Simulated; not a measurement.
# GeNH2 (quartet): PBE, r2SCAN, PBE0, B3LYP, CAM-B3LYP over vertical spin and charge gaps and displaced geometries, cc-pVDZ, part 2 of 3

Gaussian basis; cc-pVDZ, all electrons in the functionals. The steps go on from the part before.

### Step 15. r2SCAN, displaced geometry v2

File in.yaml:

```yaml
crystal:
  periodic: [false, false, false]
  atoms:
    - {symbol: Ge, position_ang: [0.029604, 0.044463, 0.319850]}
    - {symbol: N, position_ang: [-0.211968, -0.163340, -1.586014]}
    - {symbol: H, position_ang: [0.223287, -1.342290, 1.023310]}
    - {symbol: H, position_ang: [0.588787, 0.407746, -2.034362]}
basis:
  gaussian: {orbitals: cc-pVDZ}
magnetization: {spin_polarized: true, initial_magnetization: 3}
hamiltonian: {xc: {name: r2SCAN}}
output: {forces: true}
```

Command:

```bash
dft run in.yaml --threads 1 --pin off --events-out ev --progress --plain --max-ram 2393MiB
```

Standard output:

```text
Functional definition: r2SCAN
  name "r2SCAN"
  cite "Furness, Kaplan, Ning, Perdew & Sun, J. Phys. Chem. Lett. 11, 8208 (2020) doi:10.1021/acs.jpclett.0c02405"
  cite "Furness, Kaplan, Ning, Perdew & Sun, J. Phys. Chem. Lett. 11, 9248 (2020) doi:10.1021/acs.jpclett.0c03077"
  parent r2scan
  parameter k0 = 0.174
  parameter k1 = 0.065
  parameter a1 = 4.9479
  exchange = r2scan_x(k0 = k0, k1 = k1, a1 = a1)
  correlation = r2scan_c
553 factors; integrals over basis functions are off by at most 1.2e-3 eV
mean field evaluation 1: about -58032.1088 eV, gradient 2.2e1 eV
mean field evaluation 2: about -58020.4143 eV, gradient 4.8e1 eV
mean field evaluation 4: about -58034.4533 eV, gradient 2.0e0 eV
mean field evaluation 8: about -58034.4913 eV, gradient 5.3e-2 eV
mean field evaluation 16: about -58034.4913 eV, gradient 2.5e-5 eV
mean field -58034.49129971 eV, -2132.7282180732 hartree, gradient 2.6e-5 eV, S^2 3.759987; 0 other end points of the search recorded, 0 dependent functions left out
the calculation of the forces begins
reference -58034.49130911 eV, -2132.7282184186 hartree; 22, 19 occupied and 29, 32 virtual orbitals, 553 factors
Total energy: -58034.49130911 eV, -2132.7282184186 hartree
Atom 0 at     0.029604     0.044463     0.319850 Å, force     0.003550    -0.033191     0.512219 eV/Å
Atom 1 at    -0.211968    -0.163340    -1.586014 Å, force     1.097439     0.740089    -0.881470 eV/Å
Atom 2 at     0.223287    -1.342290     1.023310 Å, force    -0.018995     0.056661    -0.062635 eV/Å
Atom 3 at     0.588787     0.407746    -2.034362 Å, force    -1.081994    -0.763559     0.431887 eV/Å
Dipole moment:     0.182936     0.172078    -0.057099 e Å
```

Run time: 6.5 s. Hardware: 1 thread of Intel Xeon at 2.50GHz, shared host.

From the report: ⟨S²⟩ of the determinant 3.760 (pure quartet: 3.75).

From charge 0, quartet: +0.8 kcal/mol.

### Step 16. PBE0, charge 0, quartet

File in.yaml:

```yaml
crystal:
  periodic: [false, false, false]
  atoms:
    - {symbol: Ge, position_ang: [0.002496, 0.044611, 0.321966]}
    - {symbol: N, position_ang: [-0.074202, -0.171566, -1.595492]}
    - {symbol: H, position_ang: [0.284433, -1.318092, 1.022012]}
    - {symbol: H, position_ang: [0.566824, 0.487213, -2.053874]}
basis:
  gaussian: {orbitals: cc-pVDZ}
magnetization: {spin_polarized: true, initial_magnetization: 3}
hamiltonian: {xc: {name: PBE0}}
output: {forces: true, orbitals: {seedname: orbitals}}
```

The command is unchanged.

Standard output:

```text
Functional definition: PBE0
  name "PBE0"
  cite "Adamo & Barone, J. Chem. Phys. 110, 6158 (1999) doi:10.1063/1.478522"
  cite "Perdew, Burke & Ernzerhof, Phys. Rev. Lett. 77, 3865 (1996) doi:10.1103/PhysRevLett.77.3865"
  parent pbe
  parameter a = 0.25
  parameter kappa = 0.804
  parameter beta = 0.06672455060314922
  exchange = (1 - a)*pbe_x(kappa = kappa, mu = beta*pi^2/3) + a*exact_x
  correlation = pbe_c(beta = beta)
551 factors; integrals over basis functions are off by at most 1.1e-3 eV
mean field evaluation 1: about -58024.7316 eV, gradient 2.0e1 eV
mean field evaluation 2: about -58020.4326 eV, gradient 3.3e1 eV
mean field evaluation 4: about -58026.6171 eV, gradient 7.0e-1 eV
mean field evaluation 8: about -58026.6661 eV, gradient 5.6e-2 eV
mean field evaluation 16: about -58026.6662 eV, gradient 4.0e-4 eV
mean field -58026.66615502 eV, -2132.4406493101 hartree, gradient 6.1e-5 eV, S^2 3.758550; 2 other end points of the search recorded, 0 dependent functions left out
the calculation of the forces begins
reference -58026.66617711 eV, -2132.4406501218 hartree; 22, 19 occupied and 29, 32 virtual orbitals, 551 factors
Total energy: -58026.66617711 eV, -2132.4406501218 hartree
Atom 0 at     0.002496     0.044611     0.321966 Å, force     0.005914     0.147263     0.260148 eV/Å
Atom 1 at    -0.074202    -0.171566    -1.595492 Å, force    -0.247367    -0.316625    -0.123470 eV/Å
Atom 2 at     0.284433    -1.318092     1.022012 Å, force     0.009200    -0.084570     0.011960 eV/Å
Atom 3 at     0.566824     0.487213    -2.053874 Å, force     0.232253     0.253932    -0.148638 eV/Å
Dipole moment:     0.148613     0.198820    -0.060242 e Å
```

Run time: 5.5 s. Hardware: 1 thread of Intel Xeon at 2.50GHz, shared host.

From the report: ⟨S²⟩ of the determinant 3.759 (pure quartet: 3.75).

### Step 17. PBE0, charge 0, doublet

Edit in.yaml of step 16 so:

```diff
@@ -9,3 +9,3 @@
   gaussian: {orbitals: cc-pVDZ}
-magnetization: {spin_polarized: true, initial_magnetization: 3}
+magnetization: {spin_polarized: true, initial_magnetization: 1}
 hamiltonian: {xc: {name: PBE0}}
```

Same command.

Standard output:

```text
Functional definition: PBE0
  name "PBE0"
  cite "Adamo & Barone, J. Chem. Phys. 110, 6158 (1999) doi:10.1063/1.478522"
  cite "Perdew, Burke & Ernzerhof, Phys. Rev. Lett. 77, 3865 (1996) doi:10.1103/PhysRevLett.77.3865"
  parent pbe
  parameter a = 0.25
  parameter kappa = 0.804
  parameter beta = 0.06672455060314922
  exchange = (1 - a)*pbe_x(kappa = kappa, mu = beta*pi^2/3) + a*exact_x
  correlation = pbe_c(beta = beta)
551 factors; integrals over basis functions are off by at most 1.1e-3 eV
mean field evaluation 1: about -58017.3685 eV, gradient 4.5e1 eV
mean field evaluation 2: about -57917.8415 eV, gradient 1.0e2 eV
mean field evaluation 4: about -58027.5608 eV, gradient 8.9e0 eV
mean field evaluation 8: about -58028.2321 eV, gradient 3.8e-1 eV
mean field evaluation 16: about -58028.2874 eV, gradient 1.8e-2 eV
mean field evaluation 32: about -58028.0924 eV, gradient 1.2e0 eV
mean field -58028.28747034 eV, -2132.5002315489 hartree, gradient 3.0e-5 eV, S^2 0.808392; 4 other end points of the search recorded, 0 dependent functions left out
the calculation of the forces begins
reference -58028.28749139 eV, -2132.5002323225 hartree; 21, 20 occupied and 30, 31 virtual orbitals, 551 factors
Total energy: -58028.28749139 eV, -2132.5002323225 hartree
Atom 0 at     0.002496     0.044611     0.321966 Å, force    -0.211145     0.789026    -2.391890 eV/Å
Atom 1 at    -0.074202    -0.171566    -1.595492 Å, force     0.135777    -0.331615     2.769222 eV/Å
Atom 2 at     0.284433    -1.318092     1.022012 Å, force     0.019778    -0.711766    -0.165584 eV/Å
Atom 3 at     0.566824     0.487213    -2.053874 Å, force     0.055589     0.254354    -0.211748 eV/Å
Dipole moment:     0.241394     0.101774     0.179401 e Å
```

Run time: 6.5 s. Hardware: 1 thread of Intel Xeon at 2.50GHz, shared host.

From the report: ⟨S²⟩ of the determinant 0.808 (pure doublet: 0.75).

From charge 0, quartet: -37.4 kcal/mol.

### Step 18. PBE0, charge 0, sextet

Edit in.yaml of step 17 so:

```diff
@@ -9,4 +9,4 @@
   gaussian: {orbitals: cc-pVDZ}
-magnetization: {spin_polarized: true, initial_magnetization: 1}
+magnetization: {spin_polarized: true, initial_magnetization: 5}
 hamiltonian: {xc: {name: PBE0}}
-output: {forces: true, orbitals: {seedname: orbitals}}
+output: {orbitals: {seedname: orbitals}}
```

Same command.

Standard output, shortened:

```text
Functional definition: PBE0
  name "PBE0"
  cite "Adamo & Barone, J. Chem. Phys. 110, 6158 (1999) doi:10.1063/1.478522"
  cite "Perdew, Burke & Ernzerhof, Phys. Rev. Lett. 77, 3865 (1996) doi:10.1103/PhysRevLett.77.3865"
  parent pbe
[...]
551 factors; integrals over basis functions are off by at most 1.1e-3 eV
[...]
mean field -58020.34748504 eV, -2132.2084424712 hartree, gradient 4.0e-5 eV, S^2 8.755718; 0 other end points of the search recorded, 0 dependent functions left out
reference -58020.34750847 eV, -2132.2084433324 hartree; 23, 18 occupied and 28, 33 virtual orbitals, 551 factors
Total energy: -58020.34750847 eV, -2132.2084433324 hartree
```

It took 4.2 s on 1 thread of Intel Xeon at 2.50GHz, shared host.

From the report: ⟨S²⟩ of the determinant 8.756 (pure sextet: 8.75).

From charge 0, quartet: +145.7 kcal/mol.

### Step 19. PBE0, charge 1, triplet

Edit in.yaml of step 18 so:

```diff
@@ -9,3 +9,4 @@
   gaussian: {orbitals: cc-pVDZ}
-magnetization: {spin_polarized: true, initial_magnetization: 5}
+total_charge: 1
+magnetization: {spin_polarized: true, initial_magnetization: 2}
 hamiltonian: {xc: {name: PBE0}}
```

The command is unchanged.

Standard output, shortened:

```text
Functional definition: PBE0
  name "PBE0"
  cite "Adamo & Barone, J. Chem. Phys. 110, 6158 (1999) doi:10.1063/1.478522"
  cite "Perdew, Burke & Ernzerhof, Phys. Rev. Lett. 77, 3865 (1996) doi:10.1103/PhysRevLett.77.3865"
  parent pbe
[...]
551 factors; integrals over basis functions are off by at most 1.1e-3 eV
[...]
mean field -58019.35798409 eV, -2132.1720789821 hartree, gradient 4.2e-5 eV, S^2 2.020216; 2 other end points of the search recorded, 0 dependent functions left out
reference -58019.35800440 eV, -2132.1720797283 hartree; 21, 19 occupied and 30, 32 virtual orbitals, 551 factors
Total energy: -58019.35800440 eV, -2132.1720797283 hartree
```

Run time: 4.6 s. Hardware: 1 thread of Intel Xeon at 2.50GHz, shared host.

From the report: ⟨S²⟩ of the determinant 2.020 (pure triplet: 2.00).

From charge 0, quartet: +168.5 kcal/mol.

### Step 20. PBE0, charge 1, quintet

Edit in.yaml of step 19 so:

```diff
@@ -10,3 +10,3 @@
 total_charge: 1
-magnetization: {spin_polarized: true, initial_magnetization: 2}
+magnetization: {spin_polarized: true, initial_magnetization: 4}
 hamiltonian: {xc: {name: PBE0}}
```

Same command.

Standard output, shortened:

```text
Functional definition: PBE0
  name "PBE0"
  cite "Adamo & Barone, J. Chem. Phys. 110, 6158 (1999) doi:10.1063/1.478522"
  cite "Perdew, Burke & Ernzerhof, Phys. Rev. Lett. 77, 3865 (1996) doi:10.1103/PhysRevLett.77.3865"
  parent pbe
[...]
551 factors; integrals over basis functions are off by at most 1.1e-3 eV
[...]
mean field -58016.02124194 eV, -2132.0494559698 hartree, gradient 5.0e-5 eV, S^2 6.008343; 0 other end points of the search recorded, 0 dependent functions left out
reference -58016.02126435 eV, -2132.0494567934 hartree; 22, 18 occupied and 29, 33 virtual orbitals, 551 factors
Total energy: -58016.02126435 eV, -2132.0494567934 hartree
```

It took 3.4 s on 1 thread of Intel Xeon at 2.50GHz, shared host.

From the report: ⟨S²⟩ of the determinant 6.008 (pure quintet: 6.00).

From charge 0, quartet: +245.5 kcal/mol.

### Step 21. PBE0, displaced geometry v1

File in.yaml:

```yaml
crystal:
  periodic: [false, false, false]
  atoms:
    - {symbol: Ge, position_ang: [0.002724, 0.046894, 0.324612]}
    - {symbol: N, position_ang: [-0.074807, -0.185426, -1.603999]}
    - {symbol: H, position_ang: [0.331792, -1.272642, 0.970892]}
    - {symbol: H, position_ang: [0.511406, 0.469849, -2.075192]}
basis:
  gaussian: {orbitals: cc-pVDZ}
magnetization: {spin_polarized: true, initial_magnetization: 3}
hamiltonian: {xc: {name: PBE0}}
output: {forces: true, orbitals: {seedname: orbitals}}
```

The command is unchanged.

Standard output:

```text
Functional definition: PBE0
  name "PBE0"
  cite "Adamo & Barone, J. Chem. Phys. 110, 6158 (1999) doi:10.1063/1.478522"
  cite "Perdew, Burke & Ernzerhof, Phys. Rev. Lett. 77, 3865 (1996) doi:10.1103/PhysRevLett.77.3865"
  parent pbe
  parameter a = 0.25
  parameter kappa = 0.804
  parameter beta = 0.06672455060314922
  exchange = (1 - a)*pbe_x(kappa = kappa, mu = beta*pi^2/3) + a*exact_x
  correlation = pbe_c(beta = beta)
551 factors; integrals over basis functions are off by at most 9.8e-4 eV
mean field evaluation 1: about -58024.5735 eV, gradient 2.0e1 eV
mean field evaluation 2: about -58019.9212 eV, gradient 3.4e1 eV
mean field evaluation 4: about -58026.5575 eV, gradient 7.5e-1 eV
mean field evaluation 8: about -58026.6103 eV, gradient 6.0e-2 eV
mean field evaluation 16: about -58026.6104 eV, gradient 1.7e-4 eV
mean field -58026.61038188 eV, -2132.4385996850 hartree, gradient 8.3e-5 eV, S^2 3.758812; 2 other end points of the search recorded, 0 dependent functions left out
the calculation of the forces begins
reference -58026.61040375 eV, -2132.4386004887 hartree; 22, 19 occupied and 29, 32 virtual orbitals, 551 factors
Total energy: -58026.61040375 eV, -2132.4386004887 hartree
Atom 0 at     0.002724     0.046894     0.324612 Å, force    -0.171361     0.855086    -0.401579 eV/Å
Atom 1 at    -0.074807    -0.185426    -1.603999 Å, force    -1.049432    -1.201006     0.746710 eV/Å
Atom 2 at     0.331792    -1.272642     0.970892 Å, force     0.195049    -0.841595     0.434994 eV/Å
Atom 3 at     0.511406     0.469849    -2.075192 Å, force     1.025744     1.187514    -0.780126 eV/Å
Dipole moment:     0.139322     0.192132    -0.053424 e Å
```

Run time: 5.5 s. Hardware: 1 thread of Intel Xeon at 2.50GHz, shared host.

From the report: ⟨S²⟩ of the determinant 3.759 (pure quartet: 3.75).

From charge 0, quartet: +1.3 kcal/mol.

### Step 22. PBE0, displaced geometry v2

File in.yaml:

```yaml
crystal:
  periodic: [false, false, false]
  atoms:
    - {symbol: Ge, position_ang: [0.029604, 0.044463, 0.319850]}
    - {symbol: N, position_ang: [-0.211968, -0.163340, -1.586014]}
    - {symbol: H, position_ang: [0.223287, -1.342290, 1.023310]}
    - {symbol: H, position_ang: [0.588787, 0.407746, -2.034362]}
basis:
  gaussian: {orbitals: cc-pVDZ}
magnetization: {spin_polarized: true, initial_magnetization: 3}
hamiltonian: {xc: {name: PBE0}}
output: {forces: true, orbitals: {seedname: orbitals}}
```

Same command.

Standard output:

```text
Functional definition: PBE0
  name "PBE0"
  cite "Adamo & Barone, J. Chem. Phys. 110, 6158 (1999) doi:10.1063/1.478522"
  cite "Perdew, Burke & Ernzerhof, Phys. Rev. Lett. 77, 3865 (1996) doi:10.1103/PhysRevLett.77.3865"
  parent pbe
  parameter a = 0.25
  parameter kappa = 0.804
  parameter beta = 0.06672455060314922
  exchange = (1 - a)*pbe_x(kappa = kappa, mu = beta*pi^2/3) + a*exact_x
  correlation = pbe_c(beta = beta)
553 factors; integrals over basis functions are off by at most 1.2e-3 eV
mean field evaluation 1: about -58024.8401 eV, gradient 1.9e1 eV
mean field evaluation 2: about -58020.9228 eV, gradient 3.2e1 eV
mean field evaluation 4: about -58026.5822 eV, gradient 6.6e-1 eV
mean field evaluation 8: about -58026.6265 eV, gradient 5.5e-2 eV
mean field evaluation 16: about -58026.6266 eV, gradient 9.4e-4 eV
mean field -58026.62658603 eV, -2132.4391951763 hartree, gradient 6.2e-5 eV, S^2 3.758332; 0 other end points of the search recorded, 0 dependent functions left out
the calculation of the forces begins
reference -58026.62660829 eV, -2132.4391959945 hartree; 22, 19 occupied and 29, 32 virtual orbitals, 553 factors
Total energy: -58026.62660829 eV, -2132.4391959945 hartree
Atom 0 at     0.029604     0.044463     0.319850 Å, force    -0.002736    -0.028397     0.425151 eV/Å
Atom 1 at    -0.211968    -0.163340    -1.586014 Å, force     1.171049     0.807894    -0.877813 eV/Å
Atom 2 at     0.223287    -1.342290     1.023310 Å, force    -0.013768     0.034567    -0.030972 eV/Å
Atom 3 at     0.588787     0.407746    -2.034362 Å, force    -1.154545    -0.814063     0.483634 eV/Å
Dipole moment:     0.187693     0.176930    -0.046364 e Å
```

Run time: 4.6 s. Hardware: 1 thread of Intel Xeon at 2.50GHz, shared host.

From the report: ⟨S²⟩ of the determinant 3.758 (pure quartet: 3.75).

From charge 0, quartet: +0.9 kcal/mol.

### Step 23. B3LYP, charge 0, quartet

File in.yaml:

```yaml
crystal:
  periodic: [false, false, false]
  atoms:
    - {symbol: Ge, position_ang: [0.002496, 0.044611, 0.321966]}
    - {symbol: N, position_ang: [-0.074202, -0.171566, -1.595492]}
    - {symbol: H, position_ang: [0.284433, -1.318092, 1.022012]}
    - {symbol: H, position_ang: [0.566824, 0.487213, -2.053874]}
basis:
  gaussian: {orbitals: cc-pVDZ}
magnetization: {spin_polarized: true, initial_magnetization: 3}
hamiltonian: {xc: {name: B3LYP}}
```

Launched as before.

Standard output, shortened:

```text
Functional definition: B3LYP
  name "B3LYP"
  cite "Stephens, Devlin, Chabalowski & Frisch, J. Phys. Chem. 98, 11623 (1994) doi:10.1021/j100096a001"
  cite "Becke, Phys. Rev. A 38, 3098 (1988) doi:10.1103/PhysRevA.38.3098"
  cite "Lee, Yang & Parr, Phys. Rev. B 37, 785 (1988) doi:10.1103/PhysRevB.37.785"
  cite "Vosko, Wilk & Nusair, Can. J. Phys. 58, 1200 (1980) doi:10.1139/p80-159"
[...]
551 factors; integrals over basis functions are off by at most 1.1e-3 eV
[...]
mean field -58036.77579581 eV, -2132.8121717565 hartree, gradient 3.2e-5 eV, S^2 3.758045; 2 other end points of the search recorded, 0 dependent functions left out
reference -58036.77598727 eV, -2132.8121787924 hartree; 22, 19 occupied and 29, 32 virtual orbitals, 551 factors
Total energy: -58036.77598727 eV, -2132.8121787924 hartree
```

Run time: 4.4 s. Hardware: 1 thread of Intel Xeon at 2.50GHz, shared host.

From the report: ⟨S²⟩ of the determinant 3.758 (pure quartet: 3.75).

### Step 24. B3LYP, charge 0, doublet

Edit in.yaml of step 23 so:

```diff
@@ -9,3 +9,3 @@
   gaussian: {orbitals: cc-pVDZ}
-magnetization: {spin_polarized: true, initial_magnetization: 3}
+magnetization: {spin_polarized: true, initial_magnetization: 1}
 hamiltonian: {xc: {name: B3LYP}}
```

The command is unchanged.

Standard output, shortened:

```text
Functional definition: B3LYP
  name "B3LYP"
  cite "Stephens, Devlin, Chabalowski & Frisch, J. Phys. Chem. 98, 11623 (1994) doi:10.1021/j100096a001"
  cite "Becke, Phys. Rev. A 38, 3098 (1988) doi:10.1103/PhysRevA.38.3098"
  cite "Lee, Yang & Parr, Phys. Rev. B 37, 785 (1988) doi:10.1103/PhysRevB.37.785"
  cite "Vosko, Wilk & Nusair, Can. J. Phys. 58, 1200 (1980) doi:10.1139/p80-159"
[...]
551 factors; integrals over basis functions are off by at most 1.1e-3 eV
[...]
mean field -58038.60741816 eV, -2132.8794826363 hartree, gradient 5.8e-5 eV, S^2 0.788469; 4 other end points of the search recorded, 0 dependent functions left out
reference -58038.60761144 eV, -2132.8794897392 hartree; 21, 20 occupied and 30, 31 virtual orbitals, 551 factors
Total energy: -58038.60761144 eV, -2132.8794897392 hartree
```

Run time: 5.5 s. Hardware: 1 thread of Intel Xeon at 2.50GHz, shared host.

From the report: ⟨S²⟩ of the determinant 0.788 (pure doublet: 0.75).

From charge 0, quartet: -42.2 kcal/mol.

### Step 25. B3LYP, charge 0, sextet

Edit in.yaml of step 24 so:

```diff
@@ -9,3 +9,3 @@
   gaussian: {orbitals: cc-pVDZ}
-magnetization: {spin_polarized: true, initial_magnetization: 1}
+magnetization: {spin_polarized: true, initial_magnetization: 5}
 hamiltonian: {xc: {name: B3LYP}}
```

The command is unchanged.

Standard output, shortened:

```text
Functional definition: B3LYP
  name "B3LYP"
  cite "Stephens, Devlin, Chabalowski & Frisch, J. Phys. Chem. 98, 11623 (1994) doi:10.1021/j100096a001"
  cite "Becke, Phys. Rev. A 38, 3098 (1988) doi:10.1103/PhysRevA.38.3098"
  cite "Lee, Yang & Parr, Phys. Rev. B 37, 785 (1988) doi:10.1103/PhysRevB.37.785"
  cite "Vosko, Wilk & Nusair, Can. J. Phys. 58, 1200 (1980) doi:10.1139/p80-159"
[...]
551 factors; integrals over basis functions are off by at most 1.1e-3 eV
[...]
mean field -58030.25774957 eV, -2132.5726379751 hartree, gradient 1.4e-5 eV, S^2 8.755188; 0 other end points of the search recorded, 0 dependent functions left out
reference -58030.25794328 eV, -2132.5726450939 hartree; 23, 18 occupied and 28, 33 virtual orbitals, 551 factors
Total energy: -58030.25794328 eV, -2132.5726450939 hartree
```

Wall time 4.3 s (1 thread of Intel Xeon at 2.50GHz, shared host).

From the report: ⟨S²⟩ of the determinant 8.755 (pure sextet: 8.75).

From charge 0, quartet: +150.3 kcal/mol.

### Step 26. B3LYP, charge 1, triplet

Edit in.yaml of step 25 so:

```diff
@@ -9,3 +9,4 @@
   gaussian: {orbitals: cc-pVDZ}
-magnetization: {spin_polarized: true, initial_magnetization: 5}
+total_charge: 1
+magnetization: {spin_polarized: true, initial_magnetization: 2}
 hamiltonian: {xc: {name: B3LYP}}
```

The command is unchanged.

Standard output, shortened:

```text
Functional definition: B3LYP
  name "B3LYP"
  cite "Stephens, Devlin, Chabalowski & Frisch, J. Phys. Chem. 98, 11623 (1994) doi:10.1021/j100096a001"
  cite "Becke, Phys. Rev. A 38, 3098 (1988) doi:10.1103/PhysRevA.38.3098"
  cite "Lee, Yang & Parr, Phys. Rev. B 37, 785 (1988) doi:10.1103/PhysRevB.37.785"
  cite "Vosko, Wilk & Nusair, Can. J. Phys. 58, 1200 (1980) doi:10.1139/p80-159"
[...]
551 factors; integrals over basis functions are off by at most 1.1e-3 eV
[...]
mean field -58029.56990098 eV, -2132.5473600059 hartree, gradient 7.5e-5 eV, S^2 2.016679; 2 other end points of the search recorded, 0 dependent functions left out
reference -58029.57007983 eV, -2132.5473665785 hartree; 21, 19 occupied and 30, 32 virtual orbitals, 551 factors
Total energy: -58029.57007983 eV, -2132.5473665785 hartree
```

It took 4.3 s on 1 thread of Intel Xeon at 2.50GHz, shared host.

From the report: ⟨S²⟩ of the determinant 2.017 (pure triplet: 2.00).

From charge 0, quartet: +166.2 kcal/mol.

### Step 27. B3LYP, charge 1, quintet

Edit in.yaml of step 26 so:

```diff
@@ -10,3 +10,3 @@
 total_charge: 1
-magnetization: {spin_polarized: true, initial_magnetization: 2}
+magnetization: {spin_polarized: true, initial_magnetization: 4}
 hamiltonian: {xc: {name: B3LYP}}
```

The command is unchanged.

Standard output, shortened:

```text
Functional definition: B3LYP
  name "B3LYP"
  cite "Stephens, Devlin, Chabalowski & Frisch, J. Phys. Chem. 98, 11623 (1994) doi:10.1021/j100096a001"
  cite "Becke, Phys. Rev. A 38, 3098 (1988) doi:10.1103/PhysRevA.38.3098"
  cite "Lee, Yang & Parr, Phys. Rev. B 37, 785 (1988) doi:10.1103/PhysRevB.37.785"
  cite "Vosko, Wilk & Nusair, Can. J. Phys. 58, 1200 (1980) doi:10.1139/p80-159"
[...]
551 factors; integrals over basis functions are off by at most 1.1e-3 eV
[...]
mean field -58025.99670836 eV, -2132.4160475992 hartree, gradient 2.7e-5 eV, S^2 6.007822; 0 other end points of the search recorded, 0 dependent functions left out
reference -58025.99688694 eV, -2132.4160541618 hartree; 22, 18 occupied and 29, 33 virtual orbitals, 551 factors
Total energy: -58025.99688694 eV, -2132.4160541618 hartree
```

It took 3.7 s on 1 thread of Intel Xeon at 2.50GHz, shared host.

From the report: ⟨S²⟩ of the determinant 6.008 (pure quintet: 6.00).

From charge 0, quartet: +248.6 kcal/mol.

(Continued in part 3 of 3.)
